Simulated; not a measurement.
# Rh: a two-dimensional strain map, part 2 of 2

The task, for Rh: map the energy over biaxial and axial strain.

DFT PBEsol, scalar-relativistic, plane waves, PAW. The steps go on from the part before.

## (16) p = -0.025, q = 0.050

File input.yaml:

```yaml
crystal:
  lattice:
    - [0.0, 1.85401125, 1.9966275]
    - [1.85401125, 0.0, 1.9966275]
    - [1.85401125, 1.85401125, 0.0]
  atoms:
    - { symbol: Rh, position: [0.0, 0.0, 0.0] }
basis:
  ecutwfc: 420
kpoints:
  mp_grid: { grid: [22, 22, 22] }
hamiltonian:
  xc: pbesol
scf:
  occupations: { method: gaussian, width: 0.15 }
output:
  forces: true
  stress: true
  eigenvalues: true
```

On the command line:

```
dft run input.yaml --threads 1 --pin off --max-ram 2560MiB --backend cpu --events-out ev --progress --plain --runs-dir out
```

What it wrote, shortened:

```text
[...]
SCF converged after 6 iterations
Free energy (F): -6338.709949 eV
[...]
E sigma→0 (E₀):  -6338.702476 eV
Entropy (-TS):   -0.014947 eV (-14.947 meV/atom)
Fermi energy:    22.282446 eV
[...]
--- Forces (eV/Å), atoms counted from 1 ---
  atom   1  Rh     0.00000000     0.00000000    -0.00000000
[...]
--- Stress (GPa, compression-positive) ---
        2.735352       0.000000       0.000000
        0.000000       2.735352       0.000000
        0.000000       0.000000     -16.376662
  P = ⅓ Tr σ = -3.6353 GPa (-36.353 kbar)
--- Band table (eV; the first three rows and the last of 834) ---
  k-point 0: bands = ["-56.5235", "-24.0344", "-23.9924", "-23.9924", "14.2251", "18.6477", "19.4974", "19.4974", "20.7623", "21.7831", "38.1133", "41.9644", "44.1043"]
[...]
```

Wall time 7.8 s (1 thread of Intel Xeon Platinum 8375C at 2.90GHz (Ice Lake), shared host); peak memory 0.47 GiB.

## (17) At p = 0.000, q = -0.025

Changes to input.yaml since step 16:

```diff
@@ -2,5 +2,5 @@
   lattice:
-    - [0.0, 1.85401125, 1.9966275]
-    - [1.85401125, 0.0, 1.9966275]
-    - [1.85401125, 1.85401125, 0.0]
+    - [0.0, 1.90155, 1.85401125]
+    - [1.90155, 0.0, 1.85401125]
+    - [1.90155, 1.90155, 0.0]
   atoms:
```

On the command line:

```
dft run input.yaml --threads 1 --pin off --max-ram 2560MiB --backend cpu --events-out ev --progress --plain --runs-dir out
```

What it wrote, shortened:

```text
[...]
SCF converged after 6 iterations
Free energy (F): -6338.747870 eV
[...]
E sigma→0 (E₀):  -6338.740696 eV
Entropy (-TS):   -0.014347 eV (-14.347 meV/atom)
Fermi energy:    22.971420 eV
[...]
--- Forces (eV/Å), atoms counted from 1 ---
  atom   1  Rh     0.00000000     0.00000000     0.00000000
[...]
--- Stress (GPa, compression-positive) ---
        0.114074       0.000000       0.000000
        0.000000       0.114074      -0.000000
        0.000000       0.000000       6.687708
  P = ⅓ Tr σ = 2.3053 GPa (23.053 kbar)
--- Band table (eV; the first three rows and the last of 834) ---
  k-point 0: bands = ["-55.9194", "-23.3775", "-23.3775", "-23.3627", "14.7327", "19.6634", "19.6634", "19.9409", "21.7755", "22.1151", "38.6875", "43.8684", "43.8684"]
[...]
```

Wall time 7.8 s (1 thread of Intel Xeon Platinum 8375C at 2.90GHz (Ice Lake), shared host); peak memory 0.46 GiB.

## (18) At p = 0.000, q = 0.025

Changes to input.yaml since step 17:

```diff
@@ -2,4 +2,4 @@
   lattice:
-    - [0.0, 1.90155, 1.85401125]
-    - [1.90155, 0.0, 1.85401125]
+    - [0.0, 1.90155, 1.94908875]
+    - [1.90155, 0.0, 1.94908875]
     - [1.90155, 1.90155, 0.0]
```

On the command line:

```
dft run input.yaml --threads 1 --pin off --max-ram 2560MiB --backend cpu --events-out ev --progress --plain --runs-dir out
```

What it wrote, shortened:

```text
[...]
SCF converged after 6 iterations
Free energy (F): -6338.727378 eV
[...]
E sigma→0 (E₀):  -6338.719590 eV
Entropy (-TS):   -0.015575 eV (-15.575 meV/atom)
Fermi energy:    21.531319 eV
[...]
--- Forces (eV/Å), atoms counted from 1 ---
  atom   1  Rh     0.00000000     0.00000000    -0.00000000
[...]
--- Stress (GPa, compression-positive) ---
       -9.269585       0.000000       0.000000
        0.000000      -9.269585      -0.000000
        0.000000       0.000000     -15.044782
  P = ⅓ Tr σ = -11.1947 GPa (-111.947 kbar)
--- Band table (eV; the first three rows and the last of 834) ---
  k-point 0: bands = ["-57.2073", "-24.7337", "-24.7205", "-24.7205", "13.6635", "18.3805", "18.6443", "18.6443", "20.4217", "20.7396", "37.3009", "42.0154", "42.7237"]
[...]
```

Wall time 7.7 s (1 thread of Intel Xeon Platinum 8375C at 2.90GHz (Ice Lake), shared host); peak memory 0.47 GiB.

## (19) Point p = 0.025, q = -0.050

Changes to input.yaml since step 18:

```diff
@@ -2,5 +2,5 @@
   lattice:
-    - [0.0, 1.90155, 1.94908875]
-    - [1.90155, 0.0, 1.94908875]
-    - [1.90155, 1.90155, 0.0]
+    - [0.0, 1.94908875, 1.8064725]
+    - [1.94908875, 0.0, 1.8064725]
+    - [1.94908875, 1.94908875, 0.0]
   atoms:
```

On the command line:

```
dft run input.yaml --threads 1 --pin off --max-ram 2560MiB --backend cpu --events-out ev --progress --plain --runs-dir out
```

What it wrote, shortened:

```text
[...]
SCF converged after 6 iterations
Free energy (F): -6338.711334 eV
[...]
E sigma→0 (E₀):  -6338.703797 eV
Entropy (-TS):   -0.015074 eV (-15.074 meV/atom)
Fermi energy:    22.277936 eV
[...]
--- Forces (eV/Å), atoms counted from 1 ---
  atom   1  Rh    -0.00000000    -0.00000000     0.00000000
[...]
--- Stress (GPa, compression-positive) ---
       -9.455364       0.000000      -0.000000
        0.000000      -9.455364      -0.000000
       -0.000000      -0.000000       7.726388
  P = ⅓ Tr σ = -3.7281 GPa (-37.281 kbar)
--- Band table (eV; the first three rows and the last of 834) ---
  k-point 0: bands = ["-56.5204", "-24.0186", "-24.0186", "-23.9757", "14.2254", "18.9637", "18.9637", "19.7341", "20.7970", "21.7351", "38.1240", "42.5941", "42.5941"]
[...]
```

It took 8.2 s on 1 thread of Intel Xeon Platinum 8375C at 2.90GHz (Ice Lake), shared host; peak memory 0.47 GiB.

## (20) Point p = 0.025, q = 0.000

Changes to input.yaml since step 19:

```diff
@@ -2,4 +2,4 @@
   lattice:
-    - [0.0, 1.94908875, 1.8064725]
-    - [1.94908875, 0.0, 1.8064725]
+    - [0.0, 1.94908875, 1.90155]
+    - [1.94908875, 0.0, 1.90155]
     - [1.94908875, 1.94908875, 0.0]
```

On the command line:

```
dft run input.yaml --threads 1 --pin off --max-ram 2560MiB --backend cpu --events-out ev --progress --plain --runs-dir out
```

What it wrote, shortened:

```text
[...]
SCF converged after 6 iterations
Free energy (F): -6338.696713 eV
[...]
E sigma→0 (E₀):  -6338.688595 eV
Entropy (-TS):   -0.016235 eV (-16.235 meV/atom)
Fermi energy:    20.846438 eV
[...]
--- Forces (eV/Å), atoms counted from 1 ---
  atom   1  Rh    -0.00000000     0.00000000     0.00000000
[...]
--- Stress (GPa, compression-positive) ---
      -18.355597       0.000000       0.000000
        0.000000     -18.355597       0.000000
        0.000000       0.000000     -13.184949
  P = ⅓ Tr σ = -16.6320 GPa (-166.320 kbar)
--- Band table (eV; the first three rows and the last of 834) ---
  k-point 0: bands = ["-57.8207", "-25.3708", "-25.3708", "-25.3579", "13.1593", "17.9028", "17.9028", "18.1477", "19.7833", "20.0786", "36.6335", "41.4567", "41.4567"]
[...]
```

Wall time 9.3 s (1 thread of Intel Xeon Platinum 8375C at 2.90GHz (Ice Lake), shared host); peak memory 0.48 GiB.

## (21) At p = 0.025, q = 0.050

Changes to input.yaml since step 20:

```diff
@@ -2,4 +2,4 @@
   lattice:
-    - [0.0, 1.94908875, 1.90155]
-    - [1.94908875, 0.0, 1.90155]
+    - [0.0, 1.94908875, 1.9966275]
+    - [1.94908875, 0.0, 1.9966275]
     - [1.94908875, 1.94908875, 0.0]
```

On the command line:

```
dft run input.yaml --threads 1 --pin off --max-ram 2560MiB --backend cpu --events-out ev --progress --plain --runs-dir out
```

What it wrote, shortened:

```text
Warning: RAYON_NUM_THREADS=1 ignored (pool sized by the plan → 1); use --threads N
[...]
[... 3 set-up lines as earlier in the session ...]
[...]
Crystal: 1 atoms, lattice volume = 15.170 Å³
Basis set: ecut = 420 eV, 299 PW (Γ), exchange–correlation on 40×40×40 points (8 copies of the dense FFT grid, shifted against one another)
[...]
--- Forces (eV/Å), atoms counted from 1 ---
  atom   1  Rh     0.00000000     0.00000000    -0.00000000
[...]
--- Stress (GPa, compression-positive) ---
      -23.808069       0.000000       0.000000
        0.000000     -23.808069       0.000000
        0.000000      -0.000000     -28.308262
  P = ⅓ Tr σ = -25.3081 GPa (-253.081 kbar)
--- Band table (eV; the first three rows and the last of 834) ---
  k-point 0: bands = ["-58.9902", "-26.5929", "-26.5817", "-26.5817", "12.2072", "16.7367", "16.9697", "16.9697", "18.5560", "18.8324", "35.3452", "39.7409", "40.3565"]
[...]
```

It took 7.6 s on 1 thread of Intel Xeon Platinum 8375C at 2.90GHz (Ice Lake), shared host; peak memory 0.48 GiB.

## (22) Point p = 0.050, q = -0.025

Changes to input.yaml since step 21:

```diff
@@ -2,5 +2,5 @@
   lattice:
-    - [0.0, 1.94908875, 1.9966275]
-    - [1.94908875, 0.0, 1.9966275]
-    - [1.94908875, 1.94908875, 0.0]
+    - [0.0, 1.9966275, 1.85401125]
+    - [1.9966275, 0.0, 1.85401125]
+    - [1.9966275, 1.9966275, 0.0]
   atoms:
```

On the command line:

```
dft run input.yaml --threads 1 --pin off --max-ram 2560MiB --backend cpu --events-out ev --progress --plain --runs-dir out
```

What it wrote, shortened:

```text
[...]
SCF converged after 6 iterations
Free energy (F): -6338.628934 eV
[...]
E sigma→0 (E₀):  -6338.620305 eV
Entropy (-TS):   -0.017258 eV (-17.258 meV/atom)
Fermi energy:    20.219444 eV
[...]
--- Forces (eV/Å), atoms counted from 1 ---
  atom   1  Rh     0.00000000    -0.00000000    -0.00000000
[...]
--- Stress (GPa, compression-positive) ---
      -24.948795       0.000000      -0.000000
        0.000000     -24.948795      -0.000000
       -0.000000      -0.000000     -11.361698
  P = ⅓ Tr σ = -20.4198 GPa (-204.198 kbar)
--- Band table (eV; the first three rows and the last of 834) ---
  k-point 0: bands = ["-58.3669", "-25.9490", "-25.9490", "-25.9114", "12.7072", "17.2675", "17.2675", "17.9482", "18.9081", "19.7264", "36.1065", "40.2973", "40.2973"]
[...]
```

Run time: 8.3 s. Hardware: 1 thread of Intel Xeon Platinum 8375C at 2.90GHz (Ice Lake), shared host; peak memory 0.47 GiB.

## (23) At p = 0.050, q = 0.025

Changes to input.yaml since step 22:

```diff
@@ -2,4 +2,4 @@
   lattice:
-    - [0.0, 1.9966275, 1.85401125]
-    - [1.9966275, 0.0, 1.85401125]
+    - [0.0, 1.9966275, 1.94908875]
+    - [1.9966275, 0.0, 1.94908875]
     - [1.9966275, 1.9966275, 0.0]
```

On the command line:

```
dft run input.yaml --threads 1 --pin off --max-ram 2560MiB --backend cpu --events-out ev --progress --plain --runs-dir out
```

What it wrote, shortened:

```text
Warning: RAYON_NUM_THREADS=1 ignored (pool sized by the plan → 1); use --threads N
[...]
[... 3 set-up lines as earlier in the session ...]
[...]
Crystal: 1 atoms, lattice volume = 15.540 Å³
Basis set: ecut = 420 eV, 323 PW (Γ), exchange–correlation on 40×40×40 points (8 copies of the dense FFT grid, shifted against one another)
[...]
--- Forces (eV/Å), atoms counted from 1 ---
  atom   1  Rh    -0.00000000     0.00000000     0.00000000
[...]
--- Stress (GPa, compression-positive) ---
      -30.055894       0.000000       0.000000
        0.000000     -30.055894       0.000000
        0.000000       0.000000     -26.004691
  P = ⅓ Tr σ = -28.7055 GPa (-287.055 kbar)
--- Band table (eV; the first three rows and the last of 834) ---
  k-point 0: bands = ["-59.5470", "-27.1678", "-27.1678", "-27.1568", "11.7575", "16.2988", "16.2988", "16.5154", "17.9764", "18.2339", "34.7241", "39.2041", "39.2041"]
[...]
```

Wall time 9.8 s (1 thread of Intel Xeon Platinum 8375C at 2.90GHz (Ice Lake), shared host); peak memory 0.48 GiB.

## (24) At p = -0.025, q = -0.025

Changes to input.yaml since step 23:

```diff
@@ -2,5 +2,5 @@
   lattice:
-    - [0.0, 1.9966275, 1.94908875]
-    - [1.9966275, 0.0, 1.94908875]
-    - [1.9966275, 1.9966275, 0.0]
+    - [0.0, 1.85401125, 1.85401125]
+    - [1.85401125, 0.0, 1.85401125]
+    - [1.85401125, 1.85401125, 0.0]
   atoms:
```

On the command line:

```
dft run input.yaml --threads 1 --pin off --max-ram 2560MiB --backend cpu --events-out ev --progress --plain --runs-dir out
```

What it wrote, shortened:

```text
[...]
SCF converged after 6 iterations
Free energy (F): -6338.708850 eV
[...]
E sigma→0 (E₀):  -6338.702214 eV
Entropy (-TS):   -0.013272 eV (-13.272 meV/atom)
Fermi energy:    24.506612 eV
[...]
--- Forces (eV/Å), atoms counted from 1 ---
  atom   1  Rh    -0.00000000     0.00000000     0.00000000
[...]
--- Stress (GPa, compression-positive) ---
       19.826730      -0.000000       0.000000
       -0.000000      19.826730      -0.000000
        0.000000      -0.000000      19.826730
  P = ⅓ Tr σ = 19.8267 GPa (198.267 kbar)
--- Band table (eV; the first three rows and the last of 328) ---
  k-point 0: bands = ["-54.5541", "-21.9304", "-21.9304", "-21.9304", "15.8849", "21.0226", "21.0226", "21.0226", "23.4013", "23.4013", "40.1262", "45.8576", "45.8576"]
[...]
```

Run time: 3.4 s. Hardware: 1 thread of Intel Xeon Platinum 8375C at 2.90GHz (Ice Lake), shared host; peak memory 0.38 GiB.

## (25) p = -0.025, q = 0.025

Changes to input.yaml since step 24:

```diff
@@ -2,4 +2,4 @@
   lattice:
-    - [0.0, 1.85401125, 1.85401125]
-    - [1.85401125, 0.0, 1.85401125]
+    - [0.0, 1.85401125, 1.94908875]
+    - [1.85401125, 0.0, 1.94908875]
     - [1.85401125, 1.85401125, 0.0]
```

On the command line:

```
dft run input.yaml --threads 1 --pin off --max-ram 2560MiB --backend cpu --events-out ev --progress --plain --runs-dir out
```

What it wrote, shortened:

```text
[...]
SCF converged after 6 iterations
Free energy (F): -6338.733433 eV
[...]
E sigma→0 (E₀):  -6338.726295 eV
Entropy (-TS):   -0.014275 eV (-14.275 meV/atom)
Fermi energy:    22.988422 eV
[...]
--- Forces (eV/Å), atoms counted from 1 ---
  atom   1  Rh     0.00000000    -0.00000000     0.00000000
[...]
--- Stress (GPa, compression-positive) ---
        7.410920       0.000000       0.000000
        0.000000       7.410920       0.000000
        0.000000       0.000000      -6.330065
  P = ⅓ Tr σ = 2.8306 GPa (28.306 kbar)
--- Band table (eV; the first three rows and the last of 834) ---
  k-point 0: bands = ["-55.8999", "-23.3713", "-23.3416", "-23.3416", "14.7475", "19.3942", "19.9764", "19.9764", "21.5998", "22.3065", "38.7370", "43.1609", "44.6814"]
[...]
```

It took 11 s on 1 thread of Intel Xeon Platinum 8375C at 2.90GHz (Ice Lake), shared host; peak memory 0.47 GiB.

## (26) Point p = 0.025, q = -0.025

Changes to input.yaml since step 25:

```diff
@@ -2,5 +2,5 @@
   lattice:
-    - [0.0, 1.85401125, 1.94908875]
-    - [1.85401125, 0.0, 1.94908875]
-    - [1.85401125, 1.85401125, 0.0]
+    - [0.0, 1.94908875, 1.85401125]
+    - [1.94908875, 0.0, 1.85401125]
+    - [1.94908875, 1.94908875, 0.0]
   atoms:
```

On the command line:

```
dft run input.yaml --threads 1 --pin off --max-ram 2560MiB --backend cpu --events-out ev --progress --plain --runs-dir out
```

What it wrote, shortened:

```text
[...]
SCF converged after 6 iterations
Free energy (F): -6338.715801 eV
[...]
E sigma→0 (E₀):  -6338.707999 eV
Entropy (-TS):   -0.015603 eV (-15.603 meV/atom)
Fermi energy:    21.545531 eV
[...]
--- Forces (eV/Å), atoms counted from 1 ---
  atom   1  Rh     0.00000000     0.00000000    -0.00000000
[...]
--- Stress (GPa, compression-positive) ---
      -14.433930       0.000000       0.000000
        0.000000     -14.433930       0.000000
        0.000000       0.000000      -3.497882
  P = ⅓ Tr σ = -10.7886 GPa (-107.886 kbar)
--- Band table (eV; the first three rows and the last of 834) ---
  k-point 0: bands = ["-57.1880", "-24.7136", "-24.7136", "-24.6865", "13.6770", "18.4154", "18.4154", "18.9172", "20.2820", "20.8906", "37.3508", "42.0196", "42.0196"]
[...]
```

Run time: 7.7 s. Hardware: 1 thread of Intel Xeon Platinum 8375C at 2.90GHz (Ice Lake), shared host; peak memory 0.47 GiB.

## (27) At p = 0.025, q = 0.025

Changes to input.yaml since step 26:

```diff
@@ -2,4 +2,4 @@
   lattice:
-    - [0.0, 1.94908875, 1.85401125]
-    - [1.94908875, 0.0, 1.85401125]
+    - [0.0, 1.94908875, 1.94908875]
+    - [1.94908875, 0.0, 1.94908875]
     - [1.94908875, 1.94908875, 0.0]
@@ -19 +19,5 @@
   eigenvalues: true
+  write_density: true
+  write_potential: true
+  elf: true
+  volumetric_format: npy
```

On the command line:

```
dft run input.yaml --threads 1 --pin off --max-ram 2560MiB --backend cpu --events-out ev --progress --plain --runs-dir out
```

What it wrote, shortened:

```text
[...]
SCF converged after 6 iterations
Free energy (F): -6338.657439 eV
[...]
E sigma→0 (E₀):  -6338.648980 eV
Entropy (-TS):   -0.016917 eV (-16.917 meV/atom)
Fermi energy:    20.179542 eV
[...]
--- Forces (eV/Å), atoms counted from 1 ---
  atom   1  Rh     0.00000000     0.00000000    -0.00000000
[...]
--- Stress (GPa, compression-positive) ---
      -21.424268      -0.000000       0.000000
        0.000000     -21.424268      -0.000000
        0.000000      -0.000000     -21.424268
  P = ⅓ Tr σ = -21.4243 GPa (-214.243 kbar)
--- Band table (eV; the first three rows and the last of 328) ---
  k-point 0: bands = ["-58.4207", "-25.9926", "-25.9926", "-25.9926", "12.6701", "17.4220", "17.4220", "17.4220", "19.3003", "19.3003", "35.9667", "40.9030", "40.9030"]
[...]
```

Run time: 4.7 s. Hardware: 1 thread of Intel Xeon Platinum 8375C at 2.90GHz (Ice Lake), shared host; peak memory 0.39 GiB.

The maps below are laid out on this run's own conventional cell (a, b, c = 3.898, 3.898, 3.898 Å).

Density in a lattice plane of the grid's cell (edges 3.90 and 3.90 Å, at 0.000 of the third edge), which holds Rh.

Ten even steps from '0' (0.14 e/Å³) to '9' (15.13 e/Å³):
```
886421000000000000012468
654210000000000000001245
332100000000000000000123
110000000000000000000001
000000000000000000000000
000000000001110000000000
000000000123332100000000
000000001245654210000000
000000012468886421000000
000000012479997421000000
000000012468886421000000
000000001245654210000000
000000000123332100000000
000000000001110000000000
000000000000000000000000
110000000000000000000001
332100000000000000000123
654210000000000000001245
886421000000000000012468
997421000000000000012479
```
Columns run along the first of these edges and rows up along the second, over one cell in 24 and 20 even steps from the bottom left corner. Atoms in the plane (fractional): Rh at (0.00, 0.00), Rh at (0.50, 0.50).

ELF in the same plane.

Values, 12 rows by 12 columns:
```
0.77 0.72 0.54 0.26 0.21 0.20 0.18 0.20 0.21 0.26 0.54 0.72
0.64 0.54 0.34 0.23 0.24 0.21 0.20 0.21 0.24 0.23 0.34 0.54
0.31 0.26 0.23 0.27 0.23 0.26 0.31 0.26 0.23 0.27 0.23 0.26
0.20 0.21 0.24 0.23 0.34 0.54 0.64 0.54 0.34 0.23 0.24 0.21
0.18 0.20 0.21 0.26 0.54 0.72 0.77 0.72 0.54 0.26 0.21 0.20
0.17 0.18 0.20 0.31 0.64 0.77 0.77 0.77 0.64 0.31 0.20 0.18
0.18 0.20 0.21 0.26 0.54 0.72 0.77 0.72 0.54 0.26 0.21 0.20
0.20 0.21 0.24 0.23 0.34 0.54 0.64 0.54 0.34 0.23 0.24 0.21
0.31 0.26 0.23 0.27 0.23 0.26 0.31 0.26 0.23 0.27 0.23 0.26
0.64 0.54 0.34 0.23 0.24 0.21 0.20 0.21 0.24 0.23 0.34 0.54
0.77 0.72 0.54 0.26 0.21 0.20 0.18 0.20 0.21 0.26 0.54 0.72
0.77 0.77 0.64 0.31 0.20 0.18 0.17 0.18 0.20 0.31 0.64 0.77
```
Columns run along the first of these edges and rows up along the second, over one cell in 12 and 12 even steps from the bottom left corner. Atoms in the plane (fractional): Rh at (0.00, 0.00), Rh at (0.50, 0.50).

Both are smooth fields of the valence electrons: close to the nuclei they are not physical.

## (28) Results of the scan

Energy above the undisturbed cell in meV/atom; points alike by symmetry are filled in, and a dash was not computed:

```csv
p \ q,-0.050,-0.025,0.000,0.025,0.050
-0.050,260.3,170.5,116.3,92.4,94.0
-0.025,97.3,40.4,14.8,15.8,39.3
0.000,30.1,1.4,0.0,21.9,63.4
0.025,37.9,33.5,52.6,91.8,148.1
0.050,104.0,120.3,156.8,210.6,279.0
```

Pressure in GPa:

```
 p \ q  -0.050  -0.025  0.000  0.025  0.050
-0.050    56.5    43.0   31.5   21.7   13.5
-0.025    30.8    19.8   10.6    2.8   -3.6
 0.000    11.1     2.3   -5.1  -11.2  -16.2
 0.025    -3.7   -10.8  -16.6  -21.4  -25.3
 0.050   -14.8   -20.4  -25.0  -28.7  -31.6
```

## (29) What came out

The summary covers parts 1 to 2.

| quantity | value |
| --- | --- |
| highest point | 279.0 meV/atom at (p, q) = (0.050, 0.050) |
| lowest point away from the origin | 1.4 meV/atom at (0.000, -0.025) |

No computed point lies below the origin. At |p| = |q| = 0.050, points where p and q have the same sign cost 269.7 meV/atom on average, those of opposite sign 99.0: stretching in the plane is cheaper with a contraction along z.
